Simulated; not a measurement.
# Rb2CoF6: one candidate structure, part 2 of 3

Where does Rb2CoF6 go from the start given, structure reported for this formula (Fm-3m, No. 225)?

DFT PBE, scalar-relativistic, plane waves, PAW. The steps go on from the part before.

## (4) Relaxing cell and atoms

File input.yaml:

```yaml
crystal:
  lattice:
    - [0.0, 4.313099618, 4.313099618]
    - [4.313099618, 0.0, 4.313099618]
    - [4.313099618, 4.313099618, 0.0]
  atoms:
    - { symbol: Rb, position: [0.25, 0.25, 0.25] }
    - { symbol: Rb, position: [0.75, 0.75, 0.75] }
    - { symbol: Co, position: [0.0, 0.0, 0.0], spin: 0.82 }
    - { symbol: F, position: [0.7900333657, 0.2099666343, 0.2099666343] }
    - { symbol: F, position: [0.2099666343, 0.7900333657, 0.2099666343] }
    - { symbol: F, position: [0.2099666343, 0.7900333657, 0.7900333657] }
    - { symbol: F, position: [0.7900333657, 0.2099666343, 0.7900333657] }
    - { symbol: F, position: [0.2099666343, 0.2099666343, 0.7900333657] }
    - { symbol: F, position: [0.7900333657, 0.7900333657, 0.2099666343] }
basis:
  ecutwfc: 420
kpoints:
  mp_grid: { grid: [8, 8, 8] }
hamiltonian:
  xc: pbe
scf:
  occupations: { method: gaussian, width: 0.1 }
output:
  forces: true
  stress: true
  eigenvalues: true
  populations: true
  write_density: true
  write_potential: true
  elf: true
  volumetric_format: npy
magnetization:
  spin_polarized: true
relax:
  adjacent_minimum: "off"
  f_tol: 0.01
  max_steps: 80
  cell: { stress_tol: 0.05 }
```

On the command line:

```
dft run input.yaml --threads 1 --pin off --max-ram 2560MiB --backend cpu --events-out ev --progress --plain --runs-dir out
```

Output:

```text
Warning: RAYON_NUM_THREADS=1 ignored (pool sized by the plan → 1); use --threads N
Engine: dft, aarch64-unknown-linux-gnu
Pseudopotentials: kind: paw
Pseudopotential: Rb, paw, valence charge 9, recommended cutoff 420 eV (normal), Rb.paw
Pseudopotential: Co, paw, valence charge 17, recommended cutoff 420 eV (normal), Co.paw
Pseudopotential: F, paw, valence charge 7, recommended cutoff 420 eV (normal), F.paw
Functional definition: PBE
  parameter kappa = 0.804
  parameter beta = 0.06672455060314922
  exchange = pbe_x(kappa = kappa, mu = beta*pi^2/3)
  correlation = pbe_c(beta = beta)
Crystal: 9 atoms, lattice volume = 160.472 Å³
Basis set: ecut = 420 eV, 3119 PW (Γ), exchange–correlation on 90×90×90 points (8 copies of the dense FFT grid, shifted against one another)
Bands: 48, of which v1, the nominal top of the filled ones, is band 39 counted from 1 (38 counted from 0)
Symmetry: 48 space group operations
Space group: Fm-3m (ITA 225), of the structure as read, at distance tolerance 5.4e-5 Å
Magnetic group: BNS 225.116 (UNI 1618), of the structure as read, at distance tolerance 5.4e-5 Å
k-points: 29 of 512
Non-local potential: Rb, projectors of the file, l = 0: 3, l = 1: 2, l = 2: 2
Non-local potential: Co, projectors of the file, l = 0: 3, l = 1: 2, l = 2: 3, l = 3: 1
Non-local potential: F, projectors of the file, l = 0: 2, l = 1: 2, l = 2: 1
PAW form: soft (Blöchl's): semilocal exchange-correlation on the pseudo side does not see the compensation charge
PAW one-centre angular grid: Rb, 110 points (default); XC on 64 Gauss nodes
PAW one-centre angular grid: Co, 590 points (default); XC on 64 Gauss nodes
PAW one-centre angular grid: F, 110 points (default); XC on 64 Gauss nodes
Initial density: superposition of atomic densities (chi_scale 0.1, normalization cell, long waves kept (reshape's long-wave potential 0.00 eV rms))
Starting moments: Σ|m| = 0.82 μB on 1 of 9 sites
Initial wavefunctions: pseudopotential atomic-orbital guess
Functional: x = pbe(κ = 0.804, μ = 0.2195149727645171), c = pbe(β = 0.06672455060314922)
SCF iter   1: F=—  HF=-16521.270049 eV  |F-HF|=—  |Δ(HF+E_count)|=         —  Δρ=1.12e-1 (↑1.06e-1 ↓1.12e-1)  dr2=6.07e1  dr2_m=5.00e-2  M=0.800 μB ∫|m|=0.931 μB  β_m=0.30  ethr=3.10e-3  ⟨swp⟩=7.2  Hψ=12979  notcnv=0  defer=44
Mixer restart at iter 1: flushing history
preconditioner: auto → Kerker (q_TF=auto, 2.414 Å⁻¹)  [metal: Δε(μ)=0.006 eV  Ē_g=13.262 eV  σ=0.100 eV  W_gap=0.04  n_scr=26 (ndim 8)  ℏωp=23.6 eV  f_vac=0.120  D(μ)=15.96/eV (n_scr^D=180)]
spin=Collinear: Kerker preconditioning applied to the charge; magnetization (m = ρ↑ − ρ↓) channel mixes plain (no charge-response kernel on spin).
SCF iter   2: F=—  HF=-16517.777705 eV  |F-HF|=—  |Δ(HF+E_count)|=    3.49e0  Δρ=2.96e-2 (↑2.96e-2 ↓2.83e-2)  dr2=5.77e0  dr2_m=4.85e-2  M=1.000 μB ∫|m|=1.061 μB  β_m=0.32  ethr=3.10e-3  ⟨swp⟩=4.0  Hψ=7075  notcnv=0  defer=120
SCF iter   3: F=—  HF=-16516.486297 eV  |F-HF|=—  |Δ(HF+E_count)|=    1.29e0  Δρ=1.95e-2 (↑1.95e-2 ↓1.87e-2)  dr2=2.99e0  dr2_m=2.50e-2  M=1.000 μB ∫|m|=1.064 μB  β_m=0.59  ethr=3.10e-3  ⟨swp⟩=2.9  Hψ=4849  notcnv=0  defer=120
SCF iter   4: F=—  HF=-16515.429788 eV  |F-HF|=—  |Δ(HF+E_count)|=    1.06e0  Δρ=1.32e-2 (↑1.15e-2 ↓1.32e-2)  dr2=1.02e0  dr2_m=1.83e-3  M=1.000 μB ∫|m|=1.069 μB  β_m=0.69  ethr=3.10e-3  ⟨swp⟩=3.1  Hψ=5556  notcnv=0  defer=114
SCF iter   5: F=—  HF=-16515.250438 eV  |F-HF|=—  |Δ(HF+E_count)|=   1.79e-1  Δρ=5.27e-3 (↑4.57e-3 ↓5.27e-3)  dr2=2.64e-1  dr2_m=5.96e-4  M=1.000 μB ∫|m|=1.075 μB  β_m=0.83  ethr=1.32e-3  ⟨swp⟩=3.4  Hψ=4838  notcnv=0  defer=114
SCF iter   6: F=—  HF=-16515.200757 eV  |F-HF|=—  |Δ(HF+E_count)|=         —  Δρ=5.00e-3 (↑4.43e-3 ↓5.00e-3)  dr2=1.19e-1  dr2_m=2.42e-4  M=1.000 μB ∫|m|=1.080 μB  β_m=0.83  ethr=3.43e-4  ⟨swp⟩=2.6  Hψ=4378  notcnv=0  defer=114
Mixer restart at iter 6: flushing history
SCF iter   7: F=—  HF=-16515.218801 eV  |F-HF|=—  |Δ(HF+E_count)|=   1.80e-2  Δρ=4.27e-3 (↑4.27e-3 ↓4.19e-3)  dr2=7.67e-2  dr2_m=2.24e-5  M=1.000 μB ∫|m|=1.079 μB  β_m=0.68  ethr=1.54e-4  ⟨swp⟩=2.0  Hψ=5725  notcnv=0  defer=115
SCF iter   8: F=—  HF=-16515.206468 eV  |F-HF|=—  |Δ(HF+E_count)|=   1.23e-2  Δρ=2.18e-3 (↑1.89e-3 ↓2.18e-3)  dr2=3.45e-2  dr2_m=5.70e-5  M=1.000 μB ∫|m|=1.080 μB  β_m=0.77  ethr=9.96e-5  ⟨swp⟩=2.0  Hψ=5184  notcnv=0  defer=114
SCF iter   9: F=—  HF=-16515.206856 eV  |F-HF|=—  |Δ(HF+E_count)|=   3.88e-4  Δρ=9.51e-4 (↑8.51e-4 ↓9.51e-4)  dr2=9.01e-3  dr2_m=7.89e-6  M=1.000 μB ∫|m|=1.080 μB  β_m=0.88  ethr=4.48e-5  ⟨swp⟩=2.0  Hψ=3606  notcnv=0  defer=120
SCF iter  10: F=—  HF=-16515.208342 eV  |F-HF|=—  |Δ(HF+E_count)|=   1.49e-3  Δρ=6.80e-4 (↑6.80e-4 ↓6.68e-4)  dr2=2.87e-3  dr2_m=5.74e-6  M=1.000 μB ∫|m|=1.080 μB  β_m=0.75  ethr=1.17e-5  ⟨swp⟩=2.0  Hψ=3988  notcnv=0  defer=122
SCF iter  11: F=—  HF=-16515.208492 eV  |F-HF|=—  |Δ(HF+E_count)|=   1.50e-4  Δρ=2.72e-4 (↑1.87e-4 ↓2.72e-4)  dr2=3.59e-4  dr2_m=4.00e-6  M=1.000 μB ∫|m|=1.080 μB  β_m=0.79  ethr=3.73e-6  ⟨swp⟩=2.0  Hψ=4275  notcnv=0  defer=122
SCF iter  12: F=—  HF=-16515.208649 eV  |F-HF|=—  |Δ(HF+E_count)|=   1.57e-4  Δρ=1.23e-4 (↑9.30e-5 ↓1.23e-4)  dr2=1.03e-4  dr2_m=4.73e-7  M=1.000 μB ∫|m|=1.079 μB  β_m=0.90  ethr=4.67e-7  ⟨swp⟩=2.3  Hψ=3775  notcnv=0  defer=122
SCF iter  13: F=—  HF=-16515.208654 eV  |F-HF|=—  |Δ(HF+E_count)|=   5.29e-6  Δρ=2.75e-5 (↑1.29e-5 ↓2.75e-5)  dr2=3.27e-6  dr2_m=1.42e-7  M=1.000 μB ∫|m|=1.079 μB  β_m=0.95  ethr=1.34e-7  ⟨swp⟩=2.0  Hψ=3972  notcnv=0  defer=122
SCF iter  14: F=—  HF=-16515.208530 eV  |F-HF|=—  |Δ(HF+E_count)|=   1.24e-4  Δρ=7.60e-6 (↑3.85e-6 ↓7.60e-6)  dr2=1.71e-7  dr2_m=1.15e-8  M=1.000 μB ∫|m|=1.079 μB  β_m=0.97  ethr=4.25e-9  ⟨swp⟩=2.0  Hψ=4350  notcnv=0  defer=122
SCF iter  15: F=—  HF=-16515.208531 eV  |F-HF|=—  |Δ(HF+E_count)|=   9.40e-8  Δρ=5.30e-6 (↑3.96e-6 ↓5.30e-6)  dr2=1.21e-7  dr2_m=8.98e-10  M=1.000 μB ∫|m|=1.079 μB  β_m=0.99  ethr=2.22e-10  ⟨swp⟩=2.0  Hψ=4962  notcnv=0  defer=122
SCF iter  16: F=-16515.208531 eV  HF=-16515.208531 eV  |F-HF|=2.47e-10  |Δ(HF+E_count)|=  9.13e-10  Δρ=6.41e-7 (↑6.41e-7 ↓6.10e-7)  dr2=3.04e-9  dr2_m=1.04e-12  M=1.000 μB ∫|m|=1.079 μB  ethr=1.30e-10  ⟨swp⟩=16.8  Hψ=19546  notcnv=0
SCF 1 converged in 16 iterations: F = -16515.208531 eV  dr2 = 3.04e-9
relax step   1: F+E_penalty+E_count = -16515.20853055 eV  Δ(F+E_penalty+E_count) = +0.000e0 eV  max|allowed force component| = 1.198e-3 eV/Å  Δτ_max = 0.0000 Å  P = +0.190 GPa  Ω = 160.472 Å³  (16 SCF iters, dr2 threshold 1.00e-7 eV, accepted)
[... from here on, the SCF cycles and remarks between the steps are left out ...]
relax step   2: F+E_penalty+E_count = -16515.20358569 eV  Δ(F+E_penalty+E_count) = +4.945e-3 eV  max|allowed force component| = 7.324e-3 eV/Å  Δτ_max = 0.0069 Å  P = -0.053 GPa  Ω = 162.309 Å³  energy of the carried Pulay correction = -5.599e-3 eV  (8 SCF iters, dr2 threshold 9.04e-8 eV, accepted)
relax step   3: F+E_penalty+E_count = -16515.20533969 eV  Δ(F+E_penalty+E_count) = -1.754e-3 eV  max|allowed force component| = 2.646e-3 eV/Å  Δτ_max = 0.0021 Å  P = +0.009 GPa  Ω = 161.775 Å³  energy of the carried Pulay correction = -3.980e-3 eV  (8 SCF iters, dr2 threshold 7.02e-9 eV, accepted)
relax step   4: F+E_penalty+E_count = -16515.20973683 eV  Δ(F+E_penalty+E_count) = -4.397e-3 eV  max|allowed force component| = 2.773e-3 eV/Å  Δτ_max = 0.0000 Å  P = +0.065 GPa  Ω = 161.775 Å³  stress off target by 6.55e-2 GPa  SCF on the basis re-selected at this cell (its energy is not comparable with the rows above)  (9 SCF iters)
relax step   5: F+E_penalty+E_count = -16515.20831464 eV  Δ(F+E_penalty+E_count) = +1.422e-3 eV  max|allowed force component| = 3.230e-2 eV/Å  Δτ_max = 0.0001 Å  P = -0.107 GPa  Ω = 162.218 Å³  energy of the carried Pulay correction = -1.352e-3 eV  (9 SCF iters, dr2 threshold 1.07e-8 eV, rejected (line search))
relax step   6: F+E_penalty+E_count = -16515.20912385 eV  Δ(F+E_penalty+E_count) = +6.130e-4 eV  max|allowed force component| = 9.572e-4 eV/Å  Δτ_max = 0.0007 Å  P = +0.032 GPa  Ω = 161.996 Å³  energy of the carried Pulay correction = -6.727e-4 eV  (11 SCF iters, accepted)
relax step   7: F+E_penalty+E_count = -16515.20978081 eV  Δ(F+E_penalty+E_count) = -6.570e-4 eV  max|allowed force component| = 9.744e-4 eV/Å  Δτ_max = 0.0000 Å  P = +0.037 GPa  Ω = 161.996 Å³  stress off target by 3.65e-2 GPa  SCF on the basis re-selected at this cell (its energy is not comparable with the rows above)  (9 SCF iters)
basis re-selected at this cell: Δ(F+E_penalty+E_count) = -6.570e-4 eV, ΔP = +0.004 GPa vs the last step (what re-selecting the basis moved, of the pressure what is left beyond the Pulay correction that the steps carried, after the strain that the cell walked since its last selection, with what the two solves' SCF thresholds leave and, on support functions, any second-order correction that the steps lacked; it is no measure of the basis error at this ecutwfc). This SCF's stress stands 3.65e-2 GPa from its target on what of the cell is left free (relax.cell.stress_tol is 5.00e-2 GPa) and its largest allowed force component is 9.74e-4 eV/Å (relax.f_tol is 1.00e-2 eV/Å): within both
SCF converged after 9 iterations
Magnetization: 1.0000 μB (39.0000 up, 38.0000 down)
Absolute magnetization: 1.0857 μB (∫|ρ↑−ρ↓|, with the PAW one-centre terms)
Spin contamination: 0.0045 ħ² per cell (⟨S²⟩ above its minimum at these occupations)
Per-site moments (μB) at R_I (Å): [(0.0014576366685430438, 1.2703442131627425), (0.0014576366685431386, 1.2703442131627425), (0.7499643385152123, 0.7472249866474763), (0.025952770579771973, 0.7472249866474763), (0.02595277057977193, 0.7472249866474763), (0.025952770579771918, 0.7472249866474766), (0.025952770579772053, 0.7472249866474766), (0.025952770579771873, 0.7472249866474766), (0.02595277057977191, 0.7472249866474766)]
Free energy (F): -16515.209781 eV
Harris-Foulkes:  -16515.209781 eV  (|F-HF|=7.28e-12)
Internal energy: -16515.138226 eV  (E = F + TS)
E sigma→0 (E₀):  -16515.174003 eV
Entropy (-TS):   -0.071555 eV (-7.951 meV/atom)
Fermi energy:    2.063676 eV
--- Per-component energies (eV) ---
  E_band       = -956.935460
  E_kinetic    = 2066.740044
  E_local      = -11374.645227  (includes V_loc(G=0)·N_el)
  E_nonlocal   = 1230.405340
  E_hartree    = 4573.232597
  E_xc         = -897.980931
  E_vxc        = -1091.152237  (∫ρ·V_xc dr)
  E_paw        = -7940.821819  (= ΣΔE_a)
  E_vpaw       = -934.761163  (= ΣTr[D̂ρ^β])
  E_aug_tail   = 0.012719  (compensation charges beyond the density's cutoff)
  E_ewald      = -4172.080947
  E_smearing   = -0.071555  (= −TS)
  E_closure    = 0.000000  (closes the sum)
  Σ components = -16515.209781   (vs F -16515.209781, Δ=0.00e0)
--- Forces (eV/Å), atoms counted from 1 ---
  atom   1  Rb     0.00000000     0.00000000     0.00000000
  atom   2  Rb     0.00000000    -0.00000000    -0.00000000
  atom   3  Co    -0.00000000     0.00000000     0.00000000
  atom   4  F      0.00097437     0.00000000     0.00000000
  atom   5  F      0.00000000     0.00097437     0.00000000
  atom   6  F     -0.00097437    -0.00000000    -0.00000000
  atom   7  F     -0.00000000    -0.00097437    -0.00000000
  atom   8  F     -0.00000000     0.00000000     0.00097437
  atom   9  F      0.00000000    -0.00000000    -0.00097437
  max |Σ_I F_I| component: 2.84e-18 eV/Å
--- Stress (GPa, compression-positive) ---
        0.036539       0.000000      -0.000000
        0.000000       0.036539       0.000000
       -0.000000       0.000000       0.036539
  P = ⅓ Tr σ = 0.0365 GPa (0.365 kbar)
--- Band table (eV; the first three rows and the last of 58) ---
  k-point 0 ↑: bands = ["-94.5136", "-57.7118", "-57.7118", "-57.7118", "-21.8245", "-21.7508", "-19.9719", "-19.3646", "-19.3646", "-19.3646", "-19.2999", "-19.2999", "-6.1124", "-6.1124", "-6.1124", "-5.8731", "-5.8731", "-5.8731", "-3.0559", "-3.0047", "-3.0047", "-2.2782", "-2.2782", "-2.2782", "-1.7312", "-1.7312", "-1.7312", "-0.2494", "-0.2494", "-0.2494", "-0.0668", "-0.0668", "-0.0668", "0.3682", "0.3682", "0.3682", "1.2809", "1.2809", "1.2809", "3.6710", "3.6710", "7.8883", "10.4234", "10.4234", "11.1062", "11.1062", "11.1062", "13.2122"]
[... 3 lines left out ...]
--- Relaxed structure (5 steps of the walk, 4 accepted, 2 SCFs on fresh bases) ---
  F+E_penalty+E_count = -16515.20978081 eV   max|allowed force component| = 9.744e-4 eV/Å   (the final SCF, on the basis selected at the relaxed cell)
  cell:  # Å, volume = 161.9964 Å³
    - [1.2260739271862178e-34, 4.326716425217304, 4.326716425217304]
    - [4.326716425217304, 1.3375351268643758e-34, 4.326716425217304]
    - [4.326716425217304, 4.326716425217304, -7.483827673315395e-35]
  atoms:
    - { symbol: Rb, position: [0.25, 0.25, 0.25] }
    - { symbol: Rb, position: [0.75, 0.75, 0.75] }
    - { symbol: Co, position: [-1.6758283191678982e-20, -1.6758283191679174e-20, 1.6758283191679027e-20] }
    - { symbol: F, position: [0.7906663697062359, 0.20933363029376406, 0.20933363029376406] }
    - { symbol: F, position: [0.20933363029376406, 0.7906663697062359, 0.20933363029376406] }
    - { symbol: F, position: [0.20933363029376417, 0.7906663697062358, 0.7906663697062357] }
    - { symbol: F, position: [0.7906663697062358, 0.20933363029376417, 0.7906663697062357] }
    - { symbol: F, position: [0.2093336302937641, 0.2093336302937641, 0.7906663697062359] }
    - { symbol: F, position: [0.7906663697062358, 0.7906663697062358, 0.20933363029376417] }
--- Löwdin populations: 9 sites ---
  site symbol       q [e]    m [muB]
     0     Rb      8.1479     0.0008
     1     Rb      8.1479     0.0008
     2     Co     15.4789     0.7773
     3      F      7.4999     0.0358
     4      F      7.4999     0.0358
     5      F      7.4999     0.0358
     6      F      7.4999     0.0358
     7      F      7.4999     0.0358
     8      F      7.4999     0.0358
  spilling = 0.002938 (of n_electrons = 77.000000)
```

Run time: 3.5 min. Hardware: 1 thread of Arm Neoverse V2, shared host; peak memory 0.67 GiB.

Step by step:

| step | E - E(step 1) (eV/cell) | largest force component (eV/Å) | pressure (GPa) | volume (Å³) |
| --- | --- | --- | --- | --- |
| 1 | 0.0000 | 0.0012 | 0.19 | 160.47 |
| 2 | 0.0049 | 0.0073 | -0.05 | 162.31 |
| 3 | 0.0032 | 0.0026 | 0.01 | 161.78 |
| 4 | -0.0012 | 0.0028 | 0.07 | 161.78 |
| 5 | 0.0002 | 0.0323 | -0.11 | 162.22 |
| 6 | -0.0006 | 0.0010 | 0.03 | 162.00 |
| 7 | -0.0013 | 0.0010 | 0.04 | 162.00 |

Step 1 is the start. Steps 4, 7 each repeat the geometry before them on a plane-wave basis chosen anew, so the energy can jump there without any move. Step 5 was tried and not accepted. The walk judges its steps with a correction for the finite basis (Pulay term) that this column leaves out, so accepted steps can climb here and lower ones be refused.

Lengths and angles in the start's conventional setting:

|  | before | after | change |
| --- | --- | --- | --- |
| a (Å) | 8.626 | 8.653 | +0.3 % |
| b (Å) | 8.626 | 8.653 | +0.3 % |
| c (Å) | 8.626 | 8.653 | +0.3 % |
| volume (Å³/atom) | 17.83 | 18.00 | +1.0 % |
| shortest distance (Å) | 1.811 | 1.811 | 0.0 % |
| space group (0.01 Å) | Fm-3m | Fm-3m | same |

The run keeps the 48 symmetry operations of the start, so it could not have lowered the symmetry.

By site:

| atom | moment in the atom's sphere (μB) | Löwdin electrons |
| --- | --- | --- |
| Rb1 | 0.00 | 8.15 |
| Rb2 | 0.00 | 8.15 |
| Co3 | 0.75 | 15.48 |
| F4 | 0.03 | 7.50 |
| F5 | 0.03 | 7.50 |
| F6 | 0.03 | 7.50 |
| F7 | 0.03 | 7.50 |
| F8 | 0.03 | 7.50 |
| F9 | 0.03 | 7.50 |

The Löwdin counts miss 0.23 of the 77 electrons, which the atomic orbitals do not span, so they are no charges.

The maps below are laid out on this run's own conventional cell (a, b, c = 8.653, 8.653, 8.653 Å).

Density in a lattice plane of the grid's cell (edges 8.65 and 8.65 Å, at 0.000 of the third edge), which holds Co and F.

Values in e/Å³, 12 rows by 12 columns:
```
 1.75  0.39  0.71  0.71  0.05  0.01  0.00  0.01  0.05  0.71  0.72  0.39
 6.44  0.71  0.05  0.03  0.01  0.05  0.15  0.05  0.01  0.03  0.05  0.72
 6.83  0.71  0.03  0.01  0.03  0.71  6.83  0.71  0.03  0.01  0.03  0.71
 0.15  0.05  0.01  0.03  0.05  0.71  6.44  0.72  0.05  0.03  0.01  0.05
 0.00  0.01  0.05  0.71  0.71  0.39  1.75  0.39  0.72  0.71  0.05  0.01
 0.00  0.00  0.15  6.83  6.44  1.75 56.38  1.75  6.44  6.83  0.15  0.00
 0.00  0.01  0.05  0.71  0.72  0.39  1.75  0.39  0.71  0.71  0.05  0.01
 0.15  0.05  0.01  0.03  0.05  0.72  6.44  0.71  0.05  0.03  0.01  0.05
 6.83  0.71  0.03  0.01  0.03  0.71  6.83  0.71  0.03  0.01  0.03  0.71
 6.44  0.72  0.05  0.03  0.01  0.05  0.15  0.05  0.01  0.03  0.05  0.71
 1.75  0.39  0.72  0.71  0.05  0.01  0.00  0.01  0.05  0.71  0.71  0.39
56.38  1.75  6.44  6.83  0.15  0.00  0.00  0.00  0.15  6.83  6.44  1.75
```
Columns run along the first of these edges and rows up along the second, over one cell in 12 and 12 even steps from the bottom left corner. Atoms in the plane (fractional): Co at (0.00, 0.00), Co at (0.50, 0.50), F at (0.21, 1.00), F at (0.71, 0.50), F at (0.29, 0.50), F at (0.79, 0.00), F at (0.00, 0.21), F at (0.50, 0.71), F at (0.00, 0.79), F at (0.50, 0.29).

ELF in the same plane.

Ten even steps from '0' (0.00) to '9' (0.98):
```
751478863000000036887415
211146641000000014664101
774101100002220000110147
477300000146664100000377
787400000478787400000478
664100000377477300000146
220000110147774101100002
000014664111210146641000
000036887415751478863000
000147746518981564774100
000036887415751478863000
000014664101211146641000
220000110147774101100002
664100000377477300000146
787400000478787400000478
477300000146664100000377
774101100002220000110147
210146641000000014664111
751478863000000036887415
981564774100000147746518
```
Columns run along the first of these edges and rows up along the second, over one cell in 24 and 20 even steps from the bottom left corner. Atoms in the plane (fractional): Co at (0.00, 0.00), Co at (0.50, 0.50), F at (0.21, 1.00), F at (0.71, 0.50), F at (0.29, 0.50), F at (0.79, 0.00), F at (0.00, 0.21), F at (0.50, 0.71), F at (0.00, 0.79), F at (0.50, 0.29).

Both are smooth fields of the valence electrons: close to the nuclei they are not physical.

Spin density (up less down) in a lattice plane of the grid's cell (edges 8.65 and 8.65 Å, at 0.000 of the third edge), which holds Co and F.

Values in e/Å³, 12 rows by 12 columns:
```
 0.02  0.02  0.00  0.00  0.00  0.00  0.00  0.00  0.00  0.01  0.00  0.02
-0.04  0.00  0.00  0.00  0.00  0.00  0.00  0.00  0.00  0.00  0.00  0.00
-0.04  0.00  0.00  0.00  0.00  0.00 -0.04  0.01  0.00  0.00  0.00  0.01
 0.00  0.00  0.00  0.00  0.00  0.00 -0.04  0.00  0.00  0.00  0.00  0.00
 0.00  0.00  0.00  0.00  0.00  0.02  0.02  0.02  0.00  0.01  0.00  0.00
 0.00  0.00  0.00 -0.04 -0.04  0.02  3.58  0.02 -0.04 -0.04  0.00  0.00
 0.00  0.00  0.00  0.01  0.00  0.02  0.02  0.02  0.00  0.00  0.00  0.00
 0.00  0.00  0.00  0.00  0.00  0.00 -0.04  0.00  0.00  0.00  0.00  0.00
-0.04  0.01  0.00  0.00  0.00  0.01 -0.04  0.00  0.00  0.00  0.00  0.00
-0.04  0.00  0.00  0.00  0.00  0.00  0.00  0.00  0.00  0.00  0.00  0.00
 0.02  0.02  0.00  0.01  0.00  0.00  0.00  0.00  0.00  0.00  0.00  0.02
 3.58  0.02 -0.04 -0.04  0.00  0.00  0.00  0.00  0.00 -0.04 -0.04  0.02
```
Columns run along the first of these edges and rows up along the second, over one cell in 12 and 12 even steps from the bottom left corner. Atoms in the plane (fractional): Co at (0.00, 0.00), Co at (0.50, 0.50), F at (0.21, 1.00), F at (0.71, 0.50), F at (0.29, 0.50), F at (0.79, 0.00), F at (0.00, 0.21), F at (0.50, 0.71), F at (0.00, 0.79), F at (0.50, 0.29).

The highest ELF values outside the cores: 0.85 beside F, off the lines to its neighbours, 0.6 Å from F; 0.84 in the shell around F, 0.6 Å from F.

## (5) A run with other settings

File input.yaml:

```yaml
crystal:
  lattice:
    - [0.0, 4.3267164252, 4.3267164252]
    - [4.3267164252, 0.0, 4.3267164252]
    - [4.3267164252, 4.3267164252, 0.0]
  atoms:
    - { symbol: Rb, position: [0.25, 0.25, 0.25] }
    - { symbol: Rb, position: [0.75, 0.75, 0.75] }
    - { symbol: Co, position: [0.0, 0.0, 0.0], spin: 0.82 }
    - { symbol: F, position: [0.7906663697, 0.2093336303, 0.2093336303] }
    - { symbol: F, position: [0.2093336303, 0.7906663697, 0.2093336303] }
    - { symbol: F, position: [0.2093336303, 0.7906663697, 0.7906663697] }
    - { symbol: F, position: [0.7906663697, 0.2093336303, 0.7906663697] }
    - { symbol: F, position: [0.2093336303, 0.2093336303, 0.7906663697] }
    - { symbol: F, position: [0.7906663697, 0.7906663697, 0.2093336303] }
basis:
  ecutwfc: 420
  ecutrho_ratio: 4
kpoints:
  mp_grid: { grid: [8, 8, 8] }
hamiltonian:
  xc: pbe
scf:
  occupations: { method: gaussian, width: 0.1 }
  mixing: { preconditioner: local_kerker }
output:
  forces: true
  eigenvalues: true
  stress: true
magnetization:
  spin_polarized: true
total_charge: 1
```

On the command line:

```
dft run input.yaml --threads 1 --pin off --max-ram 2560MiB --backend cpu --events-out ev --progress --plain --runs-dir out
```

Output, cut to the lines that bear on the results:

```text
Warning: RAYON_NUM_THREADS=1 ignored (pool sized by the plan → 1); use --threads N
[...]
[... 5 set-up lines as earlier in the session ...]
[...]
Crystal: 9 atoms, lattice volume = 161.996 Å³
[...]
  atom   5  F      0.00000000    -0.74259481     0.00000000
  atom   6  F      0.74259481     0.00000000     0.00000000
  atom   7  F     -0.00000000     0.74259481     0.00000000
  atom   8  F      0.00000000    -0.00000000    -0.74259481
[...]
--- Stress (GPa, compression-positive) ---
        1.052883       0.000000       0.000000
       -0.000000       1.052883      -0.000000
       -0.000000       0.000000       1.052883
  P = ⅓ Tr σ = 1.0529 GPa (10.529 kbar)
--- Band table (eV; the first three rows and the last of 58) ---
[...]
```

Run time: 35 s. Hardware: 1 thread of Arm Neoverse V2, shared host; peak memory 0.65 GiB.

(Part 2 of 3 ends here.)
